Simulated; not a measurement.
**H₄I₂N₂Zr: single points with varied inputs**

How do the results and run time of H₄I₂N₂Zr respond when the settings are drawn wide?

The runs use an electronic-structure code, Gaussian basis; the settings change from run to run.

### 1 The geometry

An earlier PBE0-D4 in a triple-zeta def2 set relaxation fixed the geometry. Zr, I take a core potential in def2 sets; no spin-orbit term is included.

SMILES `[NH2][Zr]([NH2])([I])[I]`, 9 atoms, charge 0, spin multiplicity 1.

Atoms are counted from 1 here; the program's logs count them from 0.

Bond lengths: N1–Zr2 2.001 Å, N1–H6 1.013 Å, N1–H7 1.010 Å, Zr2–N3 1.997 Å, Zr2–I4 2.735 Å, Zr2–I5 2.735 Å, N3–H8 1.012 Å, N3–H9 1.012 Å. Angles: Zr2–N1–H6 123.8°, Zr2–N1–H7 126.8°, H6–N1–H7 109.3°, N1–Zr2–N3 105.1°, N1–Zr2–I4 108.6°, N1–Zr2–I5 108.6°, N3–Zr2–I4 110.2°, N3–Zr2–I5 110.3°, I4–Zr2–I5 113.6°, Zr2–N3–H8 125.1°, Zr2–N3–H9 125.1°, H8–N3–H9 109.4°.

### 2 r2SCANh/def2-SVPD

Set apart from the defaults: charge -1, multiplicity 2, restricted open-shell orbitals, D3(BJ) with three-body dispersion.

The input, in.yaml:

```yaml
crystal:
  periodic: [false, false, false]
  atoms:
    - {symbol: N, position_ang: [1.350409, 0.920583, -0.432657]}
    - {symbol: Zr, position_ang: [-0.478222, 0.108404, -0.383733]}
    - {symbol: N, position_ang: [-0.451676, -1.140360, 1.174751]}
    - {symbol: I, position_ang: [-0.877551, -1.282722, -2.704250]}
    - {symbol: I, position_ang: [-2.307326, 2.099328, 0.028931]}
    - {symbol: H, position_ang: [1.646753, 1.601641, -1.120920]}
    - {symbol: H, position_ang: [2.114218, 0.731337, 0.200775]}
    - {symbol: H, position_ang: [-0.239761, -2.129011, 1.125149]}
    - {symbol: H, position_ang: [-0.756845, -0.909200, 2.111945]}
basis:
  gaussian: {orbitals: def2-SVPD}
total_charge: -1
magnetization: {spin_polarized: false, initial_magnetization: 1}
hamiltonian: {xc: {name: r2SCANh}, dispersion: d3bjatm}
output: {forces: true}
```

Launch:

```console
$ dft run in.yaml --threads 4 --pin off --events-out ev --progress --plain --max-ram 11315MiB
```

The log of the run:

```text
Functional definition: r2SCANh
  name "r2SCANh"
  cite "Bursch, Neugebauer, Ehlert & Grimme, J. Chem. Phys. 156, 134105 (2022) doi:10.1063/5.0086040"
  cite "Furness, Kaplan, Ning, Perdew & Sun, J. Phys. Chem. Lett. 11, 8208 (2020) doi:10.1021/acs.jpclett.0c02405"
  cite "Furness, Kaplan, Ning, Perdew & Sun, J. Phys. Chem. Lett. 11, 9248 (2020) doi:10.1021/acs.jpclett.0c03077"
  parent r2scan
  parameter a = 0.1
  parameter k0 = 0.174
  parameter k1 = 0.065
  parameter a1 = 4.9479
  exchange = (1 - a)*r2scan_x(k0 = k0, k1 = k1, a1 = a1) + a*exact_x
  correlation = r2scan_c
1907 factors; integrals over basis functions are off by at most 1.1e-3 eV
mean field evaluation 1: about -20528.4159 eV, gradient 6.1e1 eV
mean field evaluation 2: about -20528.4423 eV, gradient 6.1e1 eV
mean field evaluation 4: about -20535.3134 eV, gradient 1.4e1 eV
mean field evaluation 8: about -20535.9691 eV, gradient 3.2e0 eV
mean field evaluation 16: about -20536.0096 eV, gradient 4.6e-3 eV
mean field evaluation 32: about -20536.0096 eV, gradient 6.9e-5 eV
mean field evaluation 64: about -20396.5401 eV, gradient 1.7e2 eV
mean field evaluation 96: about -20535.9237 eV, gradient 1.7e0 eV
mean field evaluation 128: about -20535.8126 eV, gradient 3.2e0 eV
mean field -20536.00964331 eV, -754.6844345843 hartree, gradient 1.2e-7 eV, S^2 0.750000; 10 other end points of the search recorded, 0 dependent functions left out
the calculation of the forces begins
reference -20536.00969653 eV, -754.6844365401 hartree; 41, 40 occupied and 135, 136 virtual orbitals, 1907 factors
Total energy: -20536.10998679 eV, -754.6881221392 hartree
Atom 0 at     1.350409     0.920583    -0.432657 Å, force     1.302177     0.435168     0.142882 eV/Å
Atom 1 at    -0.478222     0.108404    -0.383733 Å, force    -0.426576     0.494821    -0.831292 eV/Å
Atom 2 at    -0.451676    -1.140360     1.174751 Å, force     0.006957    -0.696012     0.867844 eV/Å
Atom 3 at    -0.877551    -1.282722    -2.704250 Å, force    -0.230586    -0.760868    -0.999261 eV/Å
Atom 4 at    -2.307326     2.099328     0.028931 Å, force    -0.906788     0.845938     0.297861 eV/Å
Atom 5 at     1.646753     1.601641    -1.120920 Å, force     0.083322     0.077818    -0.053742 eV/Å
Atom 6 at     2.114218     0.731337     0.200775 Å, force     0.156447     0.020231     0.058604 eV/Å
Atom 7 at    -0.239761    -2.129011     1.125149 Å, force     0.050108    -0.305659     0.181709 eV/Å
Atom 8 at    -0.756845    -0.909200     2.111945 Å, force    -0.035061    -0.111436     0.335396 eV/Å
Dipole moment:     0.290500     0.029060     0.114187 e Å
```

It took 94 s on 4 threads of Arm Neoverse V1, shared host; peak memory 1 GiB.

Largest force 1.380 eV/Å.

### 3 B97M-V/ANO-RCC-VTZP

This run has coordinates scaled by 1.05.

The input, in.yaml:

```yaml
crystal:
  periodic: [false, false, false]
  atoms:
    - {symbol: N, position_ang: [1.417930, 0.966612, -0.454290]}
    - {symbol: Zr, position_ang: [-0.502133, 0.113824, -0.402920]}
    - {symbol: N, position_ang: [-0.474260, -1.197378, 1.233488]}
    - {symbol: I, position_ang: [-0.921429, -1.346858, -2.839463]}
    - {symbol: I, position_ang: [-2.422692, 2.204295, 0.030378]}
    - {symbol: H, position_ang: [1.729091, 1.681723, -1.176966]}
    - {symbol: H, position_ang: [2.219929, 0.767903, 0.210814]}
    - {symbol: H, position_ang: [-0.251749, -2.235462, 1.181406]}
    - {symbol: H, position_ang: [-0.794687, -0.954660, 2.217542]}
basis:
  gaussian: {orbitals: ANO-RCC-VTZP}
hamiltonian: {xc: {name: B97M-V}}
output: {forces: true}
```

Same command.

The log of the run:

```text
Functional definition: B97M-V
  name "B97M-V"
  cite "Mardirossian & Head-Gordon, J. Chem. Phys. 142, 074111 (2015) doi:10.1063/1.4907719"
  cite "Becke, J. Chem. Phys. 107, 8554 (1997) doi:10.1063/1.475007"
  cite "Vydrov & Van Voorhis, J. Chem. Phys. 133, 244103 (2010) doi:10.1063/1.3521275"
  # Of w^i u^j: cxij and so on, Table III.
  parameter cx00 = 1.000
  parameter cx01 = 1.308
  parameter cx02 = 1.901
  parameter cx10 = 0.416
  parameter cx11 = 3.070
  parameter css00 = 1.000
  parameter css02 = -1.855
  parameter css10 = -5.668
  parameter css32 = -20.497
  parameter css42 = -20.364
  parameter cos00 = 1.000
  parameter cos01 = 1.573
  parameter cos03 = -6.298
  parameter cos10 = 2.535
  parameter cos32 = -6.427
  parameter b = 6.0
  parameter c = 0.01
  gx(w, u) = cx00 + cx01*u + cx02*u^2 + (cx10 + cx11*u)*w
  gss(w, u) = css00 + css02*u^2 + css10*w + (css32*w^3 + css42*w^4)*u^2
  gos(w, u) = cos00 + cos01*u + cos03*u^3 + cos10*w + cos32*w^3*u^2
  exchange = spin_sum(e_x_unif_s*gx(b97_w, b97_u_x))
  correlation = spin_sum(e_c_pw_mod_same_spin*gss(b97_w, b97_u_same))
      + integral(e_c_pw_mod_opposite_spin*gos(b97_w_opposite, b97_u_opposite)) + vv10(b, c)
2475 factors; their error is unknown
mean field evaluation 1: about -488112.3994 eV, gradient 9.4e1 eV
mean field evaluation 2: about -487932.2602 eV, gradient 2.6e2 eV
mean field evaluation 4: about -488118.4396 eV, gradient 6.9e1 eV
mean field evaluation 8: about -488130.3110 eV, gradient 1.2e0 eV
mean field evaluation 16: about -488130.2777 eV, gradient 1.6e-3 eV
mean field -488130.27766458 eV, -17938.4568375875 hartree, gradient 3.3e-5 eV, S^2 0.000000; 0 other end points of the search recorded, 0 dependent functions left out
the calculation of the forces begins
reference -488130.27776071 eV, -17938.4568411203 hartree; 82, 82 occupied and 238, 238 virtual orbitals, 2475 factors
Total energy: -488130.27776071 eV, -17938.4568411203 hartree
Relativity: scalar
Atom 0 at     1.417930     0.966612    -0.454290 Å, force     0.338982     0.185827    -0.053672 eV/Å
Atom 1 at    -0.502133     0.113824    -0.402920 Å, force     0.893800    -0.215949     0.733400 eV/Å
Atom 2 at    -0.474260    -1.197378     1.233488 Å, force    -0.191845    -0.260455     0.223314 eV/Å
Atom 3 at    -0.921429    -1.346858    -2.839463 Å, force     0.143145     0.535964     0.887449 eV/Å
Atom 4 at    -2.422692     2.204295     0.030378 Å, force     0.693832    -0.766384    -0.164725 eV/Å
Atom 5 at     1.729091     1.681723    -1.176966 Å, force    -0.506889    -1.391906     1.458400 eV/Å
Atom 6 at     2.219929     0.767903     0.210814 Å, force    -1.530514     0.460488    -1.369898 eV/Å
Atom 7 at    -0.251749    -2.235462     1.181406 Å, force    -0.472887     2.029328     0.197864 eV/Å
Atom 8 at    -0.794687    -0.954660     2.217542 Å, force     0.632376    -0.576912    -1.912131 eV/Å
Dipole moment:     0.528943    -0.159112     0.473380 e Å
```

It took 73 s on 4 threads of Arm Neoverse V1, shared host; peak memory 1.4 GiB.

Largest force 2.105 eV/Å, dipole 3.49 D.

### 4 B3LYP5/def2-SVP

Options: high accuracy.

The input, in.yaml:

```yaml
crystal:
  periodic: [false, false, false]
  atoms:
    - {symbol: N, position_ang: [1.350409, 0.920583, -0.432657]}
    - {symbol: Zr, position_ang: [-0.478222, 0.108404, -0.383733]}
    - {symbol: N, position_ang: [-0.451676, -1.140360, 1.174751]}
    - {symbol: I, position_ang: [-0.877551, -1.282722, -2.704250]}
    - {symbol: I, position_ang: [-2.307326, 2.099328, 0.028931]}
    - {symbol: H, position_ang: [1.646753, 1.601641, -1.120920]}
    - {symbol: H, position_ang: [2.114218, 0.731337, 0.200775]}
    - {symbol: H, position_ang: [-0.239761, -2.129011, 1.125149]}
    - {symbol: H, position_ang: [-0.756845, -0.909200, 2.111945]}
basis:
  gaussian: {orbitals: def2-SVP}
hamiltonian: {xc: {name: B3LYP5}}
accuracy: high
output: {forces: true}
```

Launched as before.

The log of the run:

```text
Functional definition: B3LYP5
  name "B3LYP5"
  cite "Stephens, Devlin, Chabalowski & Frisch, J. Phys. Chem. 98, 11623 (1994) doi:10.1021/j100096a001"
  cite "Becke, Phys. Rev. A 38, 3098 (1988) doi:10.1103/PhysRevA.38.3098"
  cite "Lee, Yang & Parr, Phys. Rev. B 37, 785 (1988) doi:10.1103/PhysRevB.37.785"
  cite "Vosko, Wilk & Nusair, Can. J. Phys. 58, 1200 (1980) doi:10.1139/p80-159"
  parameter a0 = 0.2
  parameter ax = 0.72
  parameter ac = 0.81
  exchange = (1 - a0 - ax)*slater_x + ax*b88_x + a0*exact_x
  correlation = (1 - ac)*vwn5_c + ac*lyp_c
3201 factors; integrals over basis functions are off by at most 1.0e-8 eV
mean field evaluation 1: about -20513.9709 eV, gradient 8.4e1 eV
mean field evaluation 2: about -20431.4057 eV, gradient 1.9e2 eV
mean field evaluation 4: about -20526.6284 eV, gradient 2.4e1 eV
mean field evaluation 8: about -20528.5453 eV, gradient 1.1e0 eV
mean field evaluation 16: about -20528.5486 eV, gradient 8.3e-5 eV
mean field -20528.54863544 eV, -754.4102476025 hartree, gradient 6.0e-8 eV, S^2 0.000000; 0 other end points of the search recorded, 0 dependent functions left out
the calculation of the forces begins
reference -20528.54868280 eV, -754.4102493429 hartree; 40, 40 occupied and 91, 91 virtual orbitals, 3201 factors
Total energy: -20528.54868280 eV, -754.4102493429 hartree
Atom 0 at     1.350409     0.920583    -0.432657 Å, force    -0.144754    -0.088639     0.034072 eV/Å
Atom 1 at    -0.478222     0.108404    -0.383733 Å, force    -0.114600     0.013377    -0.076535 eV/Å
Atom 2 at    -0.451676    -1.140360     1.174751 Å, force     0.028804     0.122685    -0.132755 eV/Å
Atom 3 at    -0.877551    -1.282722    -2.704250 Å, force    -0.040706    -0.168437    -0.265890 eV/Å
Atom 4 at    -2.307326     2.099328     0.028931 Å, force    -0.209379     0.230980     0.057299 eV/Å
Atom 5 at     1.646753     1.601641    -1.120920 Å, force     0.153067     0.284529    -0.271944 eV/Å
Atom 6 at     2.114218     0.731337     0.200775 Å, force     0.356269    -0.043893     0.240613 eV/Å
Atom 7 at    -0.239761    -2.129011     1.125149 Å, force     0.086633    -0.414233     0.015327 eV/Å
Atom 8 at    -0.756845    -0.909200     2.111945 Å, force    -0.115335     0.063631     0.399813 eV/Å
Dipole moment:     0.581186    -0.171812     0.516348 e Å
```

It took 11 s on 4 threads of Arm Neoverse V1, shared host; peak memory 0.8 GiB.

Largest force 0.432 eV/Å, dipole 3.82 D.

(Part 1 of 2 ends here.)
